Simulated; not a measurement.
**IrRu: single point with B3LYP**

Crystal: IrRu.

```
Ir Ru
1.0
     2.72491    0.00000    0.00000
    -1.36246    2.35984    0.00000
     0.00000    0.00000    4.33070
Ir Ru
1 1
Cartesian
  0.0000 0.0000 2.1653
  1.3625 0.7866 0.0000
```

The cell comes from a database or a generator and needn't be the stable form of this composition.

```json
{"Program": "unnamed code", "Task": "single point", "Functional": "B3LYP", "Potentials or basis": "built-in PAW", "Cutoff": "420 eV (not typed: the program's choice for these potentials)", "k mesh": "6 × 6 × 3", "Occupations": "fermi-dirac, width 0.05 eV", "Spin": "no spin polarisation"}
```

```json
{
 "Pressure": "8.5 GPa",
 "Band gap on the k mesh": "none (metal or under the smearing width)"
}
```

Stress tensor (GPa, compression positive):
```
 7.67  0.00  0.00
 0.00  7.67  0.00
 0.00  0.00 10.07
```

Levels at points of the mesh, in eV from the Fermi level:
```tsv
k point	band 14	band 15	band 16	band 17	band 18	band 19
(0.00, 0.00, 0.00)	-3.18	-3.18	-2.82	-2.82	0.71	1.11
(0.00, -0.50, 0.00)	-3.09	-2.87	1.27	1.83	1.84	4.10
```

It took 13 s on 1 × NVIDIA H100 80GB HBM3 with 2 threads of AMD EPYC 7R13 Processor (Zen 3), with other jobs on the host, peak memory 1.7 GiB.

Caveat: the k mesh is coarse (spacing up to 0.48 Å⁻¹), so the values aren't converged, least of all with exact exchange; the PAW data sets come from PBE, with cores solved anew for the run's functional, which leaves a small shift of forces and pressure; the thresholds are loose for stress. Spin-orbit coupling is left out, which matters for the levels of Ir.
